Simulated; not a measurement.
**SiNi: a trial structure relaxed**

Aim: relax SiNi from this start, structure reported for this formula (Pnma, No. 62), and see where it ends.

Computed with an electronic-structure code (DFT r2SCAN, scalar-relativistic, plane waves, PAW, unless a step's input says otherwise).

### Step 1. The system as given

The structure is orthorhombic, space group Pnma (No. 62). The conventional cell has a = 5.173 Å, b = 3.338 Å, c = 5.605 Å, α = 90.00°, β = 90.00°, γ = 90.00°. Si (site symmetry m) has 6 Ni at 2.28 to 2.40 Å as nearest neighbours. Ni (site symmetry m) is surrounded by 6 Si at 2.28 to 2.40 Å.

As a file:

```cif
data_structure
_symmetry_space_group_name_H-M 'Pnma'
_symmetry_Int_Tables_number 62
_cell_length_a 5.1731
_cell_length_b 3.3381
_cell_length_c 5.6049
_cell_angle_alpha 90.000
_cell_angle_beta 90.000
_cell_angle_gamma 90.000
_cell_volume 96.79
loop_
_atom_site_label
_atom_site_type_symbol
_atom_site_symmetry_multiplicity
_atom_site_Wyckoff_symbol
_atom_site_fract_x
_atom_site_fract_y
_atom_site_fract_z
_atom_site_occupancy
Si1 Si 4 c 0.32128 0.75000 0.08250 1
Ni1 Ni 4 c 0.00779 0.25000 0.18752 1
```

### Step 2. Probe: one point at the start

input.yaml reads:

```yaml
crystal:
  lattice:
    - [5.1731, 0.0, 0.0]
    - [0.0, 3.3381, 0.0]
    - [0.0, 0.0, 5.6049]
  atoms:
    - { symbol: Si, position: [0.32128, 0.75, 0.0825] }
    - { symbol: Si, position: [0.17872, 0.25, 0.5825] }
    - { symbol: Si, position: [0.82128, 0.75, 0.4175] }
    - { symbol: Si, position: [0.67872, 0.25, 0.9175] }
    - { symbol: Ni, position: [0.00779, 0.25, 0.18752], spin: 2.0 }
    - { symbol: Ni, position: [0.49221, 0.75, 0.68752], spin: 2.0 }
    - { symbol: Ni, position: [0.50779, 0.25, 0.31248], spin: 2.0 }
    - { symbol: Ni, position: [0.99221, 0.75, 0.81248], spin: 2.0 }
basis:
  ecutwfc: 500
kpoints:
  mp_grid: { grid: [4, 6, 4] }
hamiltonian:
  xc: r2scan
scf:
  occupations: { method: gaussian, width: 0.1 }
  lower_state_search: "off"
output:
  forces: true
  stress: true
  eigenvalues: true
  populations: true
magnetization:
  spin_polarized: true
```

Launch:

```sh
> dft run input.yaml --threads 1 --pin off --max-ram 3072MiB --backend cpu --events-out ev --progress --plain --runs-dir out
```

What it wrote:

```text
[... 56 lines left out ...]
SCF 1 converged in 19 iterations: F = -25941.259929 eV  dr2 = 2.31e-9
this state was not tested for a lower state beside it, because the mixer in use, unlike msr1, does not test its closes by its own steps (another_mixer; see scf.mixing.algorithm and scf.lower_state_search)
SCF converged after 19 iterations
Magnetization: -0.0000 μB (44.0000 up, 44.0000 down)
Absolute magnetization: 0.0000 μB (∫|ρ↑−ρ↓|, with the PAW one-centre terms)
Spin contamination: 0.0000 ħ² per cell (⟨S²⟩ above its minimum at these occupations)
Per-site moments (μB) at R_I (Å): [(1.2278884511519635e-6, 0.9395906128967046), (1.2278884510685631e-6, 0.9395906128967049), (1.227888451223137e-6, 0.9395906128967049), (1.2278884512534874e-6, 0.9395906128967049), (-5.451908336360037e-6, 0.9395906128967049), (-5.451908336245265e-6, 0.9395906128967049), (-5.451908336429475e-6, 0.9395906128967049), (-5.451908336161169e-6, 0.9395906128967046)]
Free energy (F): -25941.259929 eV
Harris-Foulkes:  -25941.259929 eV  (|F-HF|=1.28e-9)
Internal energy: -25941.255180 eV  (E = F + TS)
E sigma→0 (E₀):  -25941.257555 eV
Entropy (-TS):   -0.004749 eV (-0.594 meV/atom)
Fermi energy:    14.578379 eV
--- Per-component energies (eV) ---
  E_band       = -1403.658901
  E_kinetic    = 1309.741384
  E_local      = -17873.210788  (includes V_loc(G=0)·N_el)
  E_nonlocal   = 2651.510156
  E_hartree    = 7699.017860
  E_xc         = -529.780911
  E_vxc        = -682.185977  (∫ρ·V_xc dr)
  E_paw        = -8653.912341  (= ΣΔE_a)
  E_vpaw       = -2252.346699  (= ΣTr[D̂ρ^β])
  E_aug_tail   = 0.001006  (compensation charges beyond the density's cutoff)
  E_vtau       = 44.787837  (kinetic-family band-sum trace: ∫τ·v_τ [+ j·A + Jᵃ·Aᵃ] dr)
  E_ewald      = -10543.115540
  E_core_change = -1.506006  (= ΣΔE_core)
  E_smearing   = -0.004749  (= −TS)
  E_closure    = -0.000000  (closes the sum)
  Σ components = -25941.259929   (vs F -25941.259929, Δ=0.00e0)
--- Forces (eV/Å), atoms counted from 1 ---
  atom   1  Si    -0.00509419     0.00000000    -0.04999084
  atom   2  Si     0.00509419    -0.00000000    -0.04999084
  atom   3  Si    -0.00509419     0.00000000     0.04999084
  atom   4  Si     0.00509419    -0.00000000     0.04999084
  atom   5  Ni    -0.05971801     0.00000000     0.10444495
  atom   6  Ni     0.05971801     0.00000000     0.10444495
  atom   7  Ni    -0.05971801    -0.00000000    -0.10444495
  atom   8  Ni     0.05971801    -0.00000000    -0.10444495
  max |Σ_I F_I| component: 1.39e-17 eV/Å
--- Stress (GPa, compression-positive) ---
       -2.413082      -0.000000       0.000000
       -0.000000      -3.934884      -0.000000
        0.000000      -0.000000      -3.355616
  P = ⅓ Tr σ = -3.2345 GPa (-32.345 kbar)
--- Band table (eV; the first three rows and the last of 72) ---
  k-point 0 ↑: bands = ["-92.9568", "-92.9527", "-92.9525", "-92.9485", "-51.9457", "-51.9434", "-51.9155", "-51.9131", "-51.8717", "-51.8670", "-51.8666", "-51.8625", "-51.8542", "-51.8491", "-51.8167", "-51.8120", "0.9407", "4.4375", "5.8458", "6.4173", "7.7212", "8.3090", "10.0204", "10.4842", "10.5143", "10.5875", "10.5906", "10.6063", "10.8769", "11.1989", "11.4166", "11.5357", "11.6423", "11.8398", "12.1549", "12.1875", "12.2990", "12.3863", "12.4848", "12.6175", "12.6253", "13.4142", "13.5347", "13.5958", "15.2134", "16.0086", "18.1921", "18.8632", "19.1367", "19.7128", "19.7709", "21.0570", "21.5539", "21.7396", "21.7928", "22.1104", "23.5496", "24.2098"]
  k-point 1 ↑: bands = ["-92.9565", "-92.9542", "-92.9510", "-92.9488", "-51.9452", "-51.9435", "-51.9153", "-51.9136", "-51.8711", "-51.8675", "-51.8664", "-51.8632", "-51.8533", "-51.8497", "-51.8160", "-51.8126", "1.2383", "3.4080", "6.4783", "6.5591", "7.5992", "9.0756", "9.1207", "10.2589", "10.4369", "10.6153", "10.6570", "10.8974", "10.9828", "11.3193", "11.4190", "11.4354", "11.7399", "11.9619", "11.9984", "12.0378", "12.1114", "12.3572", "12.4117", "12.5837", "12.9846", "13.1195", "13.6484", "14.3349", "15.5302", "16.7779", "17.2085", "18.2418", "19.2878", "19.4439", "19.5196", "21.0518", "21.6025", "21.8364", "21.9174", "22.0302", "23.4719", "23.8287"]
  k-point 2 ↑: bands = ["-92.9556", "-92.9556", "-92.9497", "-92.9497", "-51.9442", "-51.9442", "-51.9146", "-51.9146", "-51.8695", "-51.8695", "-51.8649", "-51.8649", "-51.8514", "-51.8514", "-51.8142", "-51.8142", "2.1033", "2.1033", "6.8705", "6.8705", "7.8206", "7.8206", "9.9597", "9.9597", "10.7533", "10.7533", "10.8012", "10.8012", "11.2789", "11.2789", "11.3776", "11.3776", "11.7450", "11.7450", "11.7985", "11.7985", "12.4039", "12.4039", "12.4828", "12.4828", "13.0249", "13.0249", "14.3507", "14.3507", "15.7044", "15.7044", "18.1484", "18.1484", "19.3937", "19.3937", "20.4606", "20.4606", "20.6454", "20.6454", "22.0830", "22.0830", "23.1197", "23.1197"]
  k-point 35 ↓: bands = ["-92.9525", "-92.9525", "-92.9525", "-92.9525", "-51.9324", "-51.9324", "-51.9324", "-51.9324", "-51.8615", "-51.8615", "-51.8615", "-51.8615", "-51.8387", "-51.8387", "-51.8387", "-51.8387", "5.6251", "5.6251", "5.6251", "5.6251", "7.7962", "7.7962", "7.7962", "7.7962", "10.7935", "10.7935", "10.7935", "10.7935", "11.1940", "11.1940", "11.1940", "11.1940", "11.9190", "11.9190", "11.9190", "11.9190", "12.3614", "12.3614", "12.3614", "12.3614", "12.6528", "12.6528", "12.6528", "12.6528", "17.3070", "17.3070", "17.3070", "17.3070", "18.3474", "18.3474", "18.3474", "18.3474", "20.9651", "20.9651", "20.9651", "20.9651", "21.5367", "21.5367"]
--- Löwdin populations: 8 sites ---
  site symbol       q [e]    m [muB]
     0     Si      4.2501     0.0000
     1     Si      4.2501     0.0000
     2     Si      4.2501     0.0000
     3     Si      4.2501     0.0000
     4     Ni     17.4988    -0.0000
     5     Ni     17.4988    -0.0000
     6     Ni     17.4988    -0.0000
     7     Ni     17.4988    -0.0000
  spilling = 0.011411 (of n_electrons = 88.000000)
```

Wall time 1.7 min (1 thread of Intel Xeon Platinum 8259CL at 2.50GHz (Skylake/Cascade Lake), shared host); peak memory 0.84 GiB.

By site:

| atom | Löwdin electrons |
| --- | --- |
| Si1 | 4.25 |
| Si2 | 4.25 |
| Si3 | 4.25 |
| Si4 | 4.25 |
| Ni5 | 17.50 |
| Ni6 | 17.50 |
| Ni7 | 17.50 |
| Ni8 | 17.50 |

The Löwdin counts miss 1.00 of the 88 electrons, which the atomic orbitals do not span, so they are no charges.

From the probe: pressure -3.2 GPa, largest force 0.12 eV/Å, gap on this mesh none (metal). By this gap the next run takes a mesh of 8×12×8.

(Continued in part 2 of 3.)
